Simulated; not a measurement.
# Si7Ge: symmetry broken, then relaxed, part 2 of 4

Aim: for Si7Ge, break the symmetry and see whether a relaxation comes back.

DFT r2SCAN, scalar-relativistic, plane waves, PAW.

**5. Relaxing from there**

The input, input.yaml:

```yaml
crystal:
  lattice:
    - [5.5430870382, -0.3559336543, 0.0075659783]
    - [-0.3559336543, 5.3558464053, -0.1234242002]
    - [0.0075659783, -0.1234242002, 5.5049718477]
  atoms:
    - { symbol: Si, position: [0.2486455499, 0.2522458655, 0.2543686374] }
    - { symbol: Si, position: [0.0010397943, 0.5002628656, 0.5020599302] }
    - { symbol: Si, position: [0.4997927045, 0.4986271147, -0.0027506024] }
    - { symbol: Si, position: [0.5012199797, -1.19085e-05, 0.4998289425] }
    - { symbol: Si, position: [0.7512467402, 0.2525833694, 0.7473335938] }
    - { symbol: Si, position: [0.7454938139, 0.7477428574, 0.2533614635] }
    - { symbol: Si, position: [0.2527918535, 0.7475292307, 0.7464161044] }
    - { symbol: Ge, position: [-0.000230436, 0.0010206052, -0.0006180695] }
basis:
  ecutwfc: 500
kpoints:
  mp_grid: { grid: [6, 6, 6] }
hamiltonian:
  xc: r2scan
scf:
  occupations: { method: gaussian, width: 0.05 }
output:
  forces: true
  stress: true
  eigenvalues: true
relax:
  adjacent_minimum: "off"
  f_tol: 0.01
  max_steps: 80
  cell: { stress_tol: 0.1 }
```

On the command line:

```bash
> dft run input.yaml --threads 2 --pin off --max-ram 5120MiB --backend cpu --events-out ev --progress --plain --runs-dir out
```

The program printed:

```text
Warning: RAYON_NUM_THREADS=2 ignored (pool sized by the plan → 2); use --threads N
Engine: dft, aarch64-unknown-linux-gnu
Pseudopotentials: kind: paw
Pseudopotential: Si, paw, valence charge 4, recommended cutoff 500 eV (meta_gga), Si.paw
Pseudopotential: Ge, paw, valence charge 14, recommended cutoff 500 eV (meta_gga), Ge.paw
Functional definition: r2SCAN
  parameter k0 = 0.174
  parameter k1 = 0.065
  parameter a1 = 4.9479
  exchange = r2scan_x(k0 = k0, k1 = k1, a1 = a1)
  correlation = r2scan_c
Crystal: 8 atoms, lattice volume = 162.650 Å³
Basis set: ecut = 500 eV, 4133 PW (Γ), exchange–correlation on 180×160×180 points (64 copies of the dense FFT grid, shifted against one another)
Bands: 29, of which v1, the nominal top of the filled ones, is band 21 counted from 1 (20 counted from 0)
Symmetry: 1 space group operations
Space group: P1 (ITA 1), of the structure as read, at distance tolerance 5.5e-5 Å
k-points: 112 of 216 (time reversal used)
Non-local potential: Si, projectors of the file, l = 0: 2, l = 1: 2, l = 2: 2
Non-local potential: Ge, projectors of the file, l = 0: 2, l = 1: 2, l = 2: 3, l = 3: 1
PAW form: soft (Blöchl's): semilocal exchange-correlation on the pseudo side does not see the compensation charge
PAW frozen core: Si, regenerated for the run's functional (the file was generated under x = pbe(κ = 0.804, μ = 0.2195149727645171), c = pbe(β = 0.06672455060314922))
PAW frozen core: Ge, regenerated for the run's functional (the file was generated under x = pbe(κ = 0.804, μ = 0.2195149727645171), c = pbe(β = 0.06672455060314922))
PAW one-centre angular grid: Si, 302 points (default); XC on 160 Gauss nodes
PAW one-centre angular grid: Ge, 590 points (default); XC on 160 Gauss nodes
Initial density: superposition of atomic densities (neutral atoms: chi_scale 0, normalization atom), corrected by the library's trained network
Initial wavefunctions: pseudopotential atomic-orbital guess
Functional: x = r2scan, c = r2scan; τ floored in thin density (d = 2e-4 eV/Å³)
SCF iter   1: F=—  HF=-8775.204327 eV  |F-HF|=—  |Δ(HF+E_count)|=         —  Δρ=4.47e-3  dr2=3.34e-2  dr2_τ=4.97e-2  ethr=1.77e-3  ⟨swp⟩=7.8  Hψ=17723  notcnv=0  defer=3
preconditioner: auto → Resta (q_TF=auto, 2.177 Å⁻¹)  ε∞=4.9  [insulator: Δε(μ)=0.081 eV  Ē_g=8.389 eV  σ=0.050 eV  W_gap=0.75  n_scr=26 (ndim 8)  ℏωp=16.5 eV  f_vac=0.000  D(μ)=0.11/eV (n_scr^D=0)  ε∞_Penn≈4.9]
SCF iter   2: F=—  HF=-8775.257545 eV  |F-HF|=—  |Δ(HF+E_count)|=   5.32e-2  Δρ=2.48e-3  dr2=7.87e-3  dr2_τ=5.29e-5  ethr=7.95e-5  ⟨swp⟩=2.0  Hψ=7083  notcnv=0  defer=313
SCF iter   3: F=—  HF=-8775.256623 eV  |F-HF|=—  |Δ(HF+E_count)|=   9.22e-4  Δρ=1.25e-3  dr2=1.85e-3  dr2_τ=1.71e-5  ethr=1.87e-5  ⟨swp⟩=2.0  Hψ=3495  notcnv=0  defer=313
SCF iter   4: F=—  HF=-8775.256368 eV  |F-HF|=—  |Δ(HF+E_count)|=   2.56e-4  Δρ=1.31e-4  dr2=3.06e-5  dr2_τ=3.33e-7  ethr=4.41e-6  ⟨swp⟩=2.9  Hψ=5261  notcnv=0  defer=313
SCF iter   5: F=—  HF=-8775.256357 eV  |F-HF|=—  |Δ(HF+E_count)|=   1.04e-5  Δρ=3.59e-5  dr2=2.53e-6  dr2_τ=2.67e-8  ethr=7.27e-8  ⟨swp⟩=2.0  Hψ=5261  notcnv=0  defer=313
SCF iter   6: F=-8775.256358 eV  HF=-8775.256358 eV  |F-HF|=2.32e-8  |Δ(HF+E_count)|=   7.73e-7  Δρ=6.24e-6  dr2=9.71e-8  dr2_τ=8.64e-10  ethr=2.38e-10  ⟨swp⟩=9.0  Hψ=17725  notcnv=0
SCF 1 converged in 6 iterations: F = -8775.256358 eV  dr2 = 9.71e-8
relax step   1: F+E_penalty+E_count = -8775.25635821 eV  Δ(F+E_penalty+E_count) = +0.000e0 eV  max|allowed force component| = 1.484e0 eV/Å  Δτ_max = 0.0000 Å  P = +2.301 GPa  Ω = 162.650 Å³  (6 SCF iters, dr2 threshold 1.00e-7 eV, accepted)
Crystal: 8 atoms, lattice volume = 162.742 Å³
Basis set: ecut = 500 eV, 4107 PW (Γ), exchange–correlation on 180×160×180 points (64 copies of the dense FFT grid, shifted against one another)
Initial density: handed on by an earlier stage of this run
Initial wavefunctions: those handed on with the density
iter 1 solved again at ethr=1.61e-4 eV; its pass at ethr=3.10e-3 eV (dr2=6.76e-2 eV) is discarded
SCF iter   1: F=—  HF=-8776.172354 eV  |F-HF|=—  |Δ(HF+E_count)|=         —  Δρ=5.78e-3  dr2=7.39e-2  dr2_τ=7.75e-3  ethr=1.61e-4  ⟨swp⟩=1.6  Hψ=20505  notcnv=0
preconditioner: auto → Resta (q_TF=auto, 2.177 Å⁻¹)  ε∞=4.8  [insulator: Δε(μ)=0.325 eV  Ē_g=8.443 eV  σ=0.050 eV  W_gap=1.00  n_scr=26 (ndim 8)  ℏωp=16.5 eV  f_vac=0.000  D(μ)=0.00/eV (n_scr^D=0)  ε∞_Penn≈4.8]
SCF iter   2: F=—  HF=-8776.177016 eV  |F-HF|=—  |Δ(HF+E_count)|=   4.66e-3  Δρ=3.29e-3  dr2=2.39e-2  dr2_τ=3.20e-5  ethr=1.61e-4  ⟨swp⟩=3.2  Hψ=5962  notcnv=0
SCF iter   3: F=—  HF=-8776.169566 eV  |F-HF|=—  |Δ(HF+E_count)|=   7.45e-3  Δρ=3.28e-4  dr2=1.85e-4  dr2_τ=4.02e-6  ethr=5.70e-5  ⟨swp⟩=2.4  Hψ=5915  notcnv=0  defer=4
SCF iter   4: F=—  HF=-8776.169580 eV  |F-HF|=—  |Δ(HF+E_count)|=   1.48e-5  Δρ=1.47e-4  dr2=4.01e-5  dr2_τ=2.04e-7  ethr=4.42e-7  ⟨swp⟩=2.4  Hψ=5230  notcnv=0  defer=4
SCF iter   5: F=—  HF=-8776.169590 eV  |F-HF|=—  |Δ(HF+E_count)|=   9.74e-6  Δρ=3.06e-5  dr2=1.65e-6  dr2_τ=3.19e-8  ethr=9.55e-8  ⟨swp⟩=2.9  Hψ=5700  notcnv=0  defer=4
SCF iter   6: F=-8776.169590 eV  HF=-8776.169590 eV  |F-HF|=6.34e-8  |Δ(HF+E_count)|=   6.22e-7  Δρ=1.22e-5  dr2=2.68e-7  dr2_τ=4.29e-9  ethr=1.90e-9  ⟨swp⟩=6.3  Hψ=14758  notcnv=0
SCF 2 converged in 6 iterations: F = -8776.169590 eV  dr2 = 2.68e-7
relax step   2: F+E_penalty+E_count = -8776.16958952 eV  Δ(F+E_penalty+E_count) = -9.132e-1 eV  max|allowed force component| = 6.442e-1 eV/Å  Δτ_max = 0.0162 Å  P = +0.771 GPa  Ω = 162.742 Å³  energy of the carried Pulay correction = -7.684e-6 eV  (6 SCF iters, dr2 threshold 8.00e-7 eV, accepted)
Crystal: 8 atoms, lattice volume = 161.679 Å³
Basis set: ecut = 500 eV, 4075 PW (Γ), exchange–correlation on 180×160×180 points (64 copies of the dense FFT grid, shifted against one another)
iter 1 solved again at ethr=7.00e-5 eV; its pass at ethr=3.10e-3 eV (dr2=2.94e-2 eV) is discarded
SCF iter   1: F=—  HF=-8776.330821 eV  |F-HF|=—  |Δ(HF+E_count)|=         —  Δρ=3.88e-3  dr2=3.22e-2  dr2_τ=3.44e-3  ethr=7.00e-5  ⟨swp⟩=1.7  Hψ=19706  notcnv=0
preconditioner: auto → Resta (q_TF=auto, 2.179 Å⁻¹)  ε∞=4.8  [insulator: Δε(μ)=0.508 eV  Ē_g=8.495 eV  σ=0.050 eV  W_gap=1.00  n_scr=26 (ndim 8)  ℏωp=16.5 eV  f_vac=0.000  D(μ)=0.00/eV (n_scr^D=0)  ε∞_Penn≈4.8]
SCF iter   2: F=—  HF=-8776.332884 eV  |F-HF|=—  |Δ(HF+E_count)|=   2.06e-3  Δρ=2.21e-3  dr2=1.04e-2  dr2_τ=1.50e-5  ethr=7.00e-5  ⟨swp⟩=3.1  Hψ=5932  notcnv=0
SCF iter   3: F=—  HF=-8776.329732 eV  |F-HF|=—  |Δ(HF+E_count)|=   3.15e-3  Δρ=2.07e-4  dr2=7.44e-5  dr2_τ=1.64e-6  ethr=2.47e-5  ⟨swp⟩=2.1  Hψ=4931  notcnv=0
SCF iter   4: F=—  HF=-8776.329727 eV  |F-HF|=—  |Δ(HF+E_count)|=   4.34e-6  Δρ=8.74e-5  dr2=1.42e-5  dr2_τ=6.53e-8  ethr=1.77e-7  ⟨swp⟩=2.3  Hψ=5382  notcnv=0
SCF iter   5: F=—  HF=-8776.329732 eV  |F-HF|=—  |Δ(HF+E_count)|=   4.74e-6  Δρ=3.20e-5  dr2=1.50e-6  dr2_τ=1.98e-8  ethr=3.38e-8  ⟨swp⟩=3.0  Hψ=5594  notcnv=0
SCF iter   6: F=-8776.329731 eV  HF=-8776.329730 eV  |F-HF|=8.57e-8  |Δ(HF+E_count)|=   1.53e-6  Δρ=7.76e-6  dr2=1.14e-7  dr2_τ=1.96e-9  ethr=1.90e-9  ⟨swp⟩=6.9  Hψ=15587  notcnv=0
SCF 3 converged in 6 iterations: F = -8776.329731 eV  dr2 = 1.14e-7
relax step   3: F+E_penalty+E_count = -8776.32973052 eV  Δ(F+E_penalty+E_count) = -1.601e-1 eV  max|allowed force component| = 1.094e-1 eV/Å  Δτ_max = 0.0095 Å  P = +1.100 GPa  Ω = 161.679 Å³  energy of the carried Pulay correction = +8.135e-5 eV  (6 SCF iters, dr2 threshold 8.00e-7 eV, accepted)
Crystal: 8 atoms, lattice volume = 163.586 Å³
Basis set: ecut = 500 eV, 4139 PW (Γ), exchange–correlation on 180×160×180 points (64 copies of the dense FFT grid, shifted against one another)
iter 1 solved again at ethr=3.12e-6 eV; its pass at ethr=3.10e-3 eV (dr2=1.31e-3 eV) is discarded
SCF iter   1: F=—  HF=-8776.338059 eV  |F-HF|=—  |Δ(HF+E_count)|=         —  Δρ=8.25e-4  dr2=1.38e-3  dr2_τ=3.65e-4  ethr=3.12e-6  ⟨swp⟩=2.2  Hψ=18413  notcnv=0
preconditioner: auto → Resta (q_TF=auto, 2.175 Å⁻¹)  ε∞=4.8  [insulator: Δε(μ)=0.587 eV  Ē_g=8.444 eV  σ=0.050 eV  W_gap=1.00  n_scr=26 (ndim 8)  ℏωp=16.4 eV  f_vac=0.000  D(μ)=0.00/eV (n_scr^D=0)  ε∞_Penn≈4.8]
SCF iter   2: F=—  HF=-8776.340328 eV  |F-HF|=—  |Δ(HF+E_count)|=   2.27e-3  Δρ=5.47e-4  dr2=6.30e-4  dr2_τ=1.67e-6  ethr=3.12e-6  ⟨swp⟩=2.2  Hψ=4535  notcnv=0
SCF iter   3: F=—  HF=-8776.340267 eV  |F-HF|=—  |Δ(HF+E_count)|=   6.04e-5  Δρ=1.09e-4  dr2=2.43e-5  dr2_τ=3.22e-7  ethr=1.50e-6  ⟨swp⟩=2.0  Hψ=4696  notcnv=0
SCF iter   4: F=—  HF=-8776.340264 eV  |F-HF|=—  |Δ(HF+E_count)|=   3.36e-6  Δρ=4.25e-5  dr2=2.06e-6  dr2_τ=2.12e-8  ethr=5.78e-8  ⟨swp⟩=2.0  Hψ=5600  notcnv=0
SCF iter   5: F=-8776.340264 eV  HF=-8776.340264 eV  |F-HF|=1.28e-8  |Δ(HF+E_count)|=   9.87e-8  Δρ=1.50e-5  dr2=4.36e-7  dr2_τ=7.70e-9  ethr=1.90e-9  ⟨swp⟩=6.4  Hψ=15285  notcnv=0
SCF 4 converged in 5 iterations: F = -8776.340264 eV  dr2 = 4.36e-7
relax step   4: F+E_penalty+E_count = -8776.34026398 eV  Δ(F+E_penalty+E_count) = -1.053e-2 eV  max|allowed force component| = 4.723e-3 eV/Å  Δτ_max = 0.0044 Å  P = -0.032 GPa  Ω = 163.586 Å³  energy of the carried Pulay correction = -7.799e-5 eV  (5 SCF iters, dr2 threshold 8.00e-7 eV, accepted)
Basis set: ecut = 500 eV, 4139 PW (Γ), exchange–correlation on 160×160×160 points (64 copies of the dense FFT grid, shifted against one another)
Initial wavefunctions: pseudopotential atomic-orbital guess (no wavefunctions were taken with the density)
iter 1 solved again at ethr=1.85e-7 eV; its pass at ethr=3.10e-3 eV (dr2=7.75e-5 eV) is discarded
SCF iter   1: F=—  HF=-8776.339912 eV  |F-HF|=—  |Δ(HF+E_count)|=         —  Δρ=1.62e-4  dr2=1.64e-6  dr2_τ=2.05e-6  ethr=1.85e-7  ⟨swp⟩=3.5  Hψ=26159  notcnv=0
preconditioner: auto → Resta (q_TF=auto, 2.175 Å⁻¹)  ε∞=4.8  [insulator: Δε(μ)=0.589 eV  Ē_g=8.448 eV  σ=0.050 eV  W_gap=1.00  n_scr=26 (ndim 8)  ℏωp=16.4 eV  f_vac=0.000  D(μ)=0.00/eV (n_scr^D=0)  ε∞_Penn≈4.8]
SCF iter   2: F=—  HF=-8776.340184 eV  |F-HF|=—  |Δ(HF+E_count)|=   2.73e-4  Δρ=8.21e-5  dr2=5.12e-7  dr2_τ=1.74e-6  ethr=3.90e-9  ⟨swp⟩=2.0  Hψ=5600  notcnv=0
SCF iter   3: F=—  HF=-8776.340253 eV  |F-HF|=—  |Δ(HF+E_count)|=   6.87e-5  Δρ=1.72e-5  dr2=5.35e-8  dr2_τ=7.08e-8  ethr=1.22e-9  ⟨swp⟩=2.0  Hψ=5598  notcnv=0
SCF iter   4: F=—  HF=-8776.340256 eV  |F-HF|=—  |Δ(HF+E_count)|=   2.85e-6  Δρ=3.07e-6  dr2=5.30e-9  dr2_τ=1.97e-9  ethr=1.27e-10  ⟨swp⟩=2.0  Hψ=5600  notcnv=0
SCF iter   5: F=-8776.340256 eV  HF=-8776.340256 eV  |F-HF|=4.97e-10  |Δ(HF+E_count)|=   7.82e-8  Δρ=3.16e-7  dr2=1.02e-10  dr2_τ=1.35e-11  ethr=1.00e-12  ⟨swp⟩=3.7  Hψ=14507  notcnv=0
SCF 5 converged in 5 iterations: F = -8776.340256 eV  dr2 = 1.02e-10
relax step   5: F+E_penalty+E_count = -8776.34025596 eV  Δ(F+E_penalty+E_count) = +8.016e-6 eV  max|allowed force component| = 4.750e-3 eV/Å  Δτ_max = 0.0000 Å  P = -0.030 GPa  Ω = 163.586 Å³  stress off target by 5.97e-2 GPa  SCF on the basis re-selected at this cell (its energy is not comparable with the rows above)  (5 SCF iters)
basis re-selected at this cell: Δ(F+E_penalty+E_count) = +8.016e-6 eV, ΔP = +0.002 GPa vs the last step (what re-selecting the basis moved, of the pressure what is left beyond the Pulay correction that the steps carried, after the strain that the cell walked since its last selection, with what the two solves' SCF thresholds leave and, on support functions, any second-order correction that the steps lacked; it is no measure of the basis error at this ecutwfc). The dense FFT grid was sized anew with the basis: this SCF ran on 40×40×40 points, the steps before it on 45×40×45, so part of this shift can come from that change (see relax.cell in the input reference). This SCF's stress stands 5.97e-2 GPa from its target on what of the cell is left free (relax.cell.stress_tol is 1.00e-1 GPa) and its largest allowed force component is 4.75e-3 eV/Å (relax.f_tol is 1.00e-2 eV/Å): within both
SCF converged after 5 iterations
Free energy (F): -8776.340256 eV
Harris-Foulkes:  -8776.340256 eV  (|F-HF|=4.97e-10)
Internal energy: -8776.340256 eV  (E = F + TS)
E sigma→0 (E₀):  -8776.340256 eV
Fermi energy:    6.700795 eV
--- Per-component energies (eV) ---
  E_band       = -149.247503
  E_kinetic    = 393.904889
  E_local      = -3219.386866  (includes V_loc(G=0)·N_el)
  E_nonlocal   = 595.232007
  E_hartree    = 1411.849753
  E_xc         = -429.733767
  E_vxc        = -416.244778  (∫ρ·V_xc dr)
  E_paw        = -5670.992173  (= ΣΔE_a)
  E_vpaw       = -343.887144  (= ΣTr[D̂ρ^β])
  E_aug_tail   = 0.000035  (compensation charges beyond the density's cutoff)
  E_vtau       = 17.434580  (kinetic-family band-sum trace: ∫τ·v_τ [+ j·A + Jᵃ·Aᵃ] dr)
  E_ewald      = -1855.593338
  E_core_change = -1.620797  (= ΣΔE_core)
  E_smearing   = -0.000000  (= −TS)
  E_closure    = 0.000000  (closes the sum)
  Σ components = -8776.340256   (vs F -8776.340256, Δ=0.00e0)
--- Forces (eV/Å), atoms counted from 1 ---
  atom   1  Si     0.00475029     0.00311364     0.00197875
  atom   2  Si     0.00032613    -0.00320703    -0.00141553
  atom   3  Si     0.00047925     0.00098765     0.00028298
  atom   4  Si    -0.00025788    -0.00215758     0.00154310
  atom   5  Si    -0.00376708     0.00359300    -0.00206550
  atom   6  Si    -0.00262104    -0.00001206     0.00244045
  atom   7  Si     0.00068023    -0.00197111    -0.00225752
  atom   8  Ge     0.00041021    -0.00034694    -0.00050649
  max |Σ_I F_I| component: 4.39e-7 eV/Å
--- Stress (GPa, compression-positive) ---
       -0.057949      -0.001162       0.009054
       -0.001162      -0.019085       0.001349
        0.009054       0.001349      -0.012826
  P = ⅓ Tr σ = -0.0300 GPa (-0.300 kbar)
--- Band table (eV; the first three rows and the last of 112) ---
  k-point 0: bands = ["-18.3176", "-18.3175", "-18.3175", "-18.2873", "-18.2873", "-6.2032", "-2.3467", "-1.7941", "-1.7923", "-1.7692", "-1.7669", "-1.7666", "3.3490", "3.3503", "3.3507", "3.3982", "3.3998", "3.4001", "6.4010", "6.4037", "6.4043", "6.9938", "7.3825", "7.3830", "7.3862", "7.4542", "7.4567", "9.1522", "9.1526"]
  k-point 1: bands = ["-18.3176", "-18.3175", "-18.3175", "-18.2873", "-18.2873", "-6.0778", "-3.1735", "-2.1121", "-1.7582", "-1.7295", "-1.7274", "-0.4320", "3.0747", "3.0759", "3.0773", "3.0868", "3.4911", "3.4914", "5.6596", "5.9521", "5.9543", "7.1406", "7.6932", "7.9723", "7.9935", "7.9969", "8.0526", "8.8875", "9.7696"]
  k-point 2: bands = ["-18.3176", "-18.3176", "-18.3175", "-18.2873", "-18.2872", "-5.7047", "-4.2219", "-2.0509", "-1.6824", "-1.6443", "-1.6430", "1.0789", "2.5918", "2.5930", "2.5934", "2.6243", "3.8354", "3.8360", "4.2324", "5.1449", "5.1464", "7.3061", "8.2705", "8.6716", "9.3516", "9.4535", "9.4571", "9.4862", "10.9658"]
  k-point 111: bands = ["-18.3177", "-18.3177", "-18.3177", "-18.2871", "-18.2871", "-4.1263", "-3.6812", "-3.6807", "-3.6805", "-1.1160", "-0.8334", "-0.8333", "-0.8330", "4.9990", "5.0032", "5.0524", "5.0529", "5.0559", "5.2324", "5.2351", "5.2357", "7.7305", "8.2028", "8.2037", "8.2041", "9.8731", "9.8735", "9.8755", "10.0424"]
--- Relaxed structure (4 steps of the walk, 4 accepted, 1 SCFs on fresh bases) ---
  F+E_penalty+E_count = -8776.34025596 eV   max|allowed force component| = 4.750e-3 eV/Å   (the final SCF, on the basis selected at the relaxed cell)
  cell:  # Å, volume = 163.5857 Å³
    - [5.470566899830904, 0.00010930808401623363, -0.0002081675683989993]
    - [-2.1319370778397853e-5, 5.468516681204853, -5.7686574950352454e-5]
    - [-0.00021111970302189543, -8.095847121247779e-5, 5.468186662808331]
  atoms:
    - { symbol: Si, position: [0.2522709002325625, 0.2524520136159653, 0.252450315643977] }
    - { symbol: Si, position: [8.048646259081765e-6, 0.5001316634204392, 0.5001002897158175] }
    - { symbol: Si, position: [0.49997013628344394, 0.4998744387077275, -1.0753906097624137e-5] }
    - { symbol: Si, position: [0.5000264669121746, 8.02633841854933e-5, 0.4998999563684668] }
    - { symbol: Si, position: [0.747645783244335, 0.2523883542091115, 0.7475610588213901] }
    - { symbol: Si, position: [0.7475337038102098, 0.7474990778996768, 0.2523933160188629] }
    - { symbol: Si, position: [0.25256266086700546, 0.7476494038844568, 0.7475903297696892] }
    - { symbol: Ge, position: [-1.769999599054796e-5, -7.521512156294453e-5, 1.5487467893356722e-5] }
```

Wall time 4.7 min (2 threads of Arm Neoverse V2, shared host); peak memory 1.1 GiB.

The steps of the relaxation:

| step | energy from step 1 (eV/cell) | largest force component (eV/Å) | pressure (GPa) | volume (Å³) |
| --- | --- | --- | --- | --- |
| 1 | 0.0000 | 1.4840 | 2.30 | 162.65 |
| 2 | -0.9132 | 0.6442 | 0.77 | 162.74 |
| 3 | -1.0734 | 0.1094 | 1.10 | 161.68 |
| 4 | -1.0839 | 0.0047 | -0.03 | 163.59 |
| 5 | -1.0839 | 0.0047 | -0.03 | 163.59 |

Step 1 is the start. Step 5 repeats the geometry before it on a plane-wave basis chosen anew for that cell, so its energy need not be comparable with the rows above.

|  | before | after | change |
| --- | --- | --- | --- |
| a (Å) | 5.555 | 5.471 | -1.5 % |
| b (Å) | 5.369 | 5.469 | +1.9 % |
| c (Å) | 5.506 | 5.468 | -0.7 % |
| α (°) | 92.60 | 90.00 | -2.8 % |
| β (°) | 89.76 | 90.00 | +0.3 % |
| γ (°) | 97.48 | 90.00 | -7.7 % |
| volume (Å³/atom) | 20.33 | 20.45 | +0.6 % |
| shortest distance (Å) | 2.213 | 2.361 | +6.7 % |
| space group (0.01 Å) | P1 | P-43m | changed |

[end of part 2 of 4]
